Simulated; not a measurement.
# CdTe: a line through a two-coordinate scan, part 2 of 2

Aim: follow the energy of CdTe (P3_121, No. 152; 6 atoms in the cell) along one coordinate, strain +e along x and -e along y, with the other held at engineering shear strain xy = −2.7 %.

DFT PBEsol, scalar-relativistic, plane waves, PAW.

## 7. Grid point (−2.7 %, 3.7 %)

The input, input.yaml:

```yaml
crystal:
  lattice:
    - [4.6885789783, -0.0603767043, 0.0]
    - [-2.3965772489, 3.8031320937, 0.0]
    - [0.0, 0.0, 10.2671964247]
  atoms:
    - { symbol: Cd, position: [0.0, 0.494140096, 0.6666666667] }
    - { symbol: Cd, position: [0.505859904, 0.505859904, 0.0] }
    - { symbol: Cd, position: [0.494140096, 0.0, 0.3333333333] }
    - { symbol: Te, position: [0.0, 0.4971164622, 0.1666666667] }
    - { symbol: Te, position: [0.5028835378, 0.5028835378, 0.5] }
    - { symbol: Te, position: [0.4971164622, 0.0, 0.8333333333] }
basis:
  ecutwfc: 420
kpoints:
  mp_grid: { grid: [9, 9, 4] }
hamiltonian:
  xc: pbesol
  pseudopotentials: { kind: paw, paw: { folder: soft_1 } }
scf:
  occupations: { method: gaussian, width: 0.03 }
output:
  forces: true
  stress: true
  eigenvalues: true
```

On the command line:

```
$ dft run input.yaml --threads 4 --pin off --max-ram 8192MiB --backend cpu --events-out ev --progress --plain --runs-dir out
```

Output, cut to the lines that bear on the results:

```text
[...]
SCF converged after 10 iterations
Free energy (F): -45258.921072 eV
[...]
E sigma→0 (E₀):  -45258.921049 eV
Entropy (-TS):   -0.000045 eV (-0.008 meV/atom)
Fermi energy:    9.148865 eV
[...]
--- Forces (eV/Å), atoms counted from 1 ---
  atom   1  Cd     0.00585916     0.00011179    -0.43081705
  atom   2  Cd     0.00363878     0.00322592     0.24662998
  atom   3  Cd     0.00973413     0.00413418     0.18426810
  atom   4  Te    -0.01300667    -0.01285273    -0.39616279
  atom   5  Te    -0.00916645     0.00968763     0.23104769
  atom   6  Te     0.00294047    -0.00430688     0.16503243
[...]
--- Stress (GPa, compression-positive) ---
       -1.517319       0.815069      -0.013814
        0.815069       1.900086       0.051314
       -0.013814       0.051314       0.232000
  P = ⅓ Tr σ = 0.2049 GPa (2.049 kbar)
--- Band table (eV; the first three rows and the last of 163) ---
[...]
```

Wall time 48 s (4 threads of Arm Neoverse V1, shared host); peak memory 1.4 GiB.

Energy on the map's scale: 14 meV/atom.

## 8. Variant: dispersion d3bjatm

input.yaml, as its differences from that of step 7:

```diff
@@ -19,2 +19,3 @@
   pseudopotentials: { kind: paw, paw: { folder: soft_1 } }
+  dispersion: d3bjatm
 scf:
@@ -23,3 +24,3 @@
   forces: true
+  eigenvalues: true
   stress: true
-  eigenvalues: true
```

On the command line:

```
$ dft run input.yaml --threads 4 --pin off --max-ram 8192MiB --backend cpu --events-out ev --progress --plain --runs-dir out
```

Output, cut to the lines that bear on the results:

```text
Warning: <dir> the record states the generating functional pbe (its physics header spells it `PBE`), which answers neither for hamiltonian.xc's functional nor for the pbesol family's — results may be inconsistent (PPs are generated against a specific XC)
[...]
Warning: RAYON_NUM_THREADS=4 ignored (pool sized by the plan → 4); use --threads N
[...]
[... 4 set-up lines as earlier in the session ...]
[...]
Crystal: 6 atoms, lattice volume = 181.592 Å³
Basis set: ecut = 420 eV, 3571 PW (Γ), exchange–correlation on 64×64×144 points (8 copies of the dense FFT grid, shifted against one another)
Bands: 65, of which v1, the nominal top of the filled ones, is band 54 counted from 1 (53 counted from 0)
[... 2 set-up lines as earlier in the session ...]
k-points: 163 of 324 (time reversal used)
[...]
SCF iter   1: F=—  HF=-45261.157155 eV  |F-HF|=—  |Δ(HF+E_count)|=         —  Δρ=2.09e-2  dr2=5.79e-1  ethr=3.10e-3  ⟨swp⟩=7.9  Hψ=42165  notcnv=0  defer=31
[...]
SCF iter  10: F=-45261.024053 eV  HF=-45261.024053 eV  |F-HF|=3.56e-9  |Δ(HF+E_count)|=   1.39e-7  Δρ=6.34e-6  dr2=9.33e-8  ethr=9.26e-11  ⟨swp⟩=10.6  Hψ=51648  notcnv=0
[...]
SCF converged after 10 iterations
Free energy (F): -45261.024053 eV
[...]
E sigma→0 (E₀):  -45261.024030 eV
Entropy (-TS):   -0.000045 eV (-0.008 meV/atom)
Fermi energy:    9.148865 eV
[...]
--- Forces (eV/Å), atoms counted from 1 ---
  atom   1  Cd     0.00579672     0.00022427    -0.42948386
  atom   2  Cd     0.00357160     0.00311229     0.24585935
  atom   3  Cd     0.00987822     0.00413868     0.18370432
  atom   4  Te    -0.01319046    -0.01258392    -0.39554287
  atom   5  Te    -0.00934624     0.00941807     0.23075223
  atom   6  Te     0.00328958    -0.00430947     0.16470919
[...]
--- Stress (GPa, compression-positive) ---
       -3.244651       0.814514      -0.013564
        0.814514       0.170231       0.050642
       -0.013564       0.050642      -1.502361
  P = ⅓ Tr σ = -1.5256 GPa (-15.256 kbar)
--- Band table (eV; the first three rows and the last of 163) ---
[...]
```

It took 47 s on 4 threads of Arm Neoverse V1, shared host; peak memory 1.4 GiB.

```tsv
run	ending	energy change	pressure (GPa)	gap (eV)	force (eV/Å)	cycles	time
step 7	converged	0	0.2	0.05	0.43	10	48 s
variant	converged	-350.5 meV/atom (offset of the dispersion model)	-1.5	0.05	0.43	10	47 s
```

Changing the dispersion term moves the energy by -350.5 meV/atom, and the pressure goes from 0.2 to -1.5 GPa. The dispersion term adds attraction between atoms and pulls the pressure down.

## 9. Point (−2.7 %, 7.3 %)

input.yaml, as its differences from that of step 7:

```diff
@@ -2,4 +2,4 @@
   lattice:
-    - [4.6885789783, -0.0603767043, 0.0]
-    - [-2.3965772489, 3.8031320937, 0.0]
+    - [4.8541061228, -0.0603767043, 0.0]
+    - [-2.4793408211, 3.6597813816, 0.0]
     - [0.0, 0.0, 10.2671964247]
```

On the command line:

```
$ dft run input.yaml --threads 4 --pin off --max-ram 8192MiB --backend cpu --events-out ev --progress --plain --runs-dir out
```

Output, cut to the lines that bear on the results:

```text
Warning: <dir> the record states the generating functional pbe (its physics header spells it `PBE`), which answers neither for hamiltonian.xc's functional nor for the pbesol family's — results may be inconsistent (PPs are generated against a specific XC)
[...]
Warning: RAYON_NUM_THREADS=4 ignored (pool sized by the plan → 4); use --threads N
[...]
[... 4 set-up lines as earlier in the session ...]
[...]
Crystal: 6 atoms, lattice volume = 180.859 Å³
Basis set: ecut = 420 eV, 3527 PW (Γ), exchange–correlation on 72×60×144 points (8 copies of the dense FFT grid, shifted against one another)
Bands: 65, of which v1, the nominal top of the filled ones, is band 54 counted from 1 (53 counted from 0)
[... 2 set-up lines as earlier in the session ...]
k-points: 163 of 324 (time reversal used)
[...]
SCF iter   1: F=—  HF=-45258.863735 eV  |F-HF|=—  |Δ(HF+E_count)|=         —  Δρ=2.09e-2  dr2=6.20e-1  ethr=3.10e-3  ⟨swp⟩=7.8  Hψ=41943  notcnv=0  defer=52
[...]
SCF iter   9: F=-45258.720962 eV  HF=-45258.720963 eV  |F-HF|=1.71e-8  |Δ(HF+E_count)|=   2.48e-8  Δρ=2.65e-6  dr2=2.91e-8  ethr=9.26e-11  ⟨swp⟩=12.7  Hψ=44030  notcnv=0
[...]
SCF converged after 9 iterations
Free energy (F): -45258.720962 eV
[...]
E sigma→0 (E₀):  -45258.720933 eV
Entropy (-TS):   -0.000058 eV (-0.010 meV/atom)
Fermi energy:    9.204567 eV
[...]
--- Forces (eV/Å), atoms counted from 1 ---
  atom   1  Cd     0.00941134    -0.00832354    -0.73183896
  atom   2  Cd     0.00539135     0.00967018     0.51493034
  atom   3  Cd     0.02256285     0.00645966     0.21808661
  atom   4  Te    -0.02452332    -0.02965933    -0.68598840
  atom   5  Te    -0.02216399     0.02419437     0.49138828
  atom   6  Te     0.00932202    -0.00234123     0.19342311
[...]
--- Stress (GPa, compression-positive) ---
       -2.318346       0.946453      -0.010451
        0.946453       3.659980       0.112644
       -0.010451       0.112644       0.819432
  P = ⅓ Tr σ = 0.7204 GPa (7.204 kbar)
--- Band table (eV; the first three rows and the last of 163) ---
[...]
```

Wall time 44 s (4 threads of Arm Neoverse V1, shared host); peak memory 1.4 GiB.

On the map this point reads 48 meV/atom.

## 10. Grid point (−2.7 %, 11.0 %)

input.yaml, as its differences from that of step 9:

```diff
@@ -2,4 +2,4 @@
   lattice:
-    - [4.8541061228, -0.0603767043, 0.0]
-    - [-2.4793408211, 3.6597813816, 0.0]
+    - [5.0200855271, -0.0603767043, 0.0]
+    - [-2.5623305233, 3.5160390009, 0.0]
     - [0.0, 0.0, 10.2671964247]
```

On the command line:

```
$ dft run input.yaml --threads 4 --pin off --max-ram 8192MiB --backend cpu --events-out ev --progress --plain --runs-dir out
```

Output, cut to the lines that bear on the results:

```text
[...]
SCF converged after 9 iterations
Free energy (F): -45258.425617 eV
[...]
E sigma→0 (E₀):  -45258.425599 eV
Entropy (-TS):   -0.000036 eV (-0.006 meV/atom)
Fermi energy:    9.417931 eV
[...]
--- Forces (eV/Å), atoms counted from 1 ---
  atom   1  Cd     0.00976817    -0.02101625    -0.99833770
  atom   2  Cd     0.00468167     0.02002605     0.74805638
  atom   3  Cd     0.04030335     0.00916432     0.25267199
  atom   4  Te    -0.03746755    -0.05100567    -0.96051859
  atom   5  Te    -0.03587424     0.04280885     0.73355696
  atom   6  Te     0.01858904     0.00002279     0.22456891
[...]
--- Stress (GPa, compression-positive) ---
       -2.418205       1.075977      -0.006481
        1.075977       5.241602       0.183478
       -0.006481       0.183478       1.705826
  P = ⅓ Tr σ = 1.5097 GPa (15.097 kbar)
--- Band table (eV; the first three rows and the last of 163) ---
[...]
```

Run time: 44 s. Hardware: 4 threads of Arm Neoverse V1, shared host; peak memory 1.4 GiB.

On the map this point reads 97 meV/atom.

## 11. What came out

What follows sums up all 2 parts.

| strain +e along x and -e along y (%) | step | energy (meV/atom) | slope (meV/atom per %) | pressure (GPa) | band gap on the k-mesh (eV) | largest force on an atom (eV/Å) |
| --- | --- | --- | --- | --- | --- | --- |
| −11.0 | 3 | 142 | −28.2 | 2.02 | 0.000 | 1.55 |
| −7.3 | 4 | 60 | −17.0 | 0.86 | 0.000 | 0.94 |
| −3.7 | 5 | 15 | −7.7 | 0.22 | 0.052 | 0.46 |
| 0.0 | 6 | 1.7 | 0.1 | 0.02 | 0.091 | 0.15 |
| 3.7 | 7 | 14 | 6.5 | 0.20 | 0.055 | 0.43 |
| 7.3 | 9 | 48 | 11.5 | 0.72 | 0.000 | 0.73 |
| 11.0 | 10 | 97 | 15.1 | 1.51 | 0.000 | 1.00 |

Energies count from the relaxed crystal. Slopes come from the forces (and the stress, where the cell changes), not from differences of energies.

```tsv
run	outcome
step 8, run with dispersion d3bjatm (against step 7)	-350.5 meV/atom; the pressure goes from 0.2 to -1.5 GPa
```

What this shows: The lowest point of the line is at 0.0 %, 1.7 meV/atom from the zero. Energies and slopes round the minimum, fitted together, put the minimum at −0.06 %, with a curvature of about 1.9 meV/atom per %². Divided by the reference volume, that is a stiffness of about 100 GPa for this pattern of strain, with the ions clamped. The well is lopsided: two grid steps out, the energy rises by 58 meV/atom towards smaller values and 46 meV/atom towards larger ones. The highest point computed, at −11.0 %, lies 141 meV/atom above the lowest. The gap on the mesh reads zero on part of the line; semilocal functionals close small gaps early. This is one cut through a surface in two coordinates; the map's lowest point lies off it. With the other coordinates free, the energies away from the reference would be the same or lower. The gap on the mesh closes on part of the grid. Spin-orbit coupling is left out, which matters for the bands of Te.
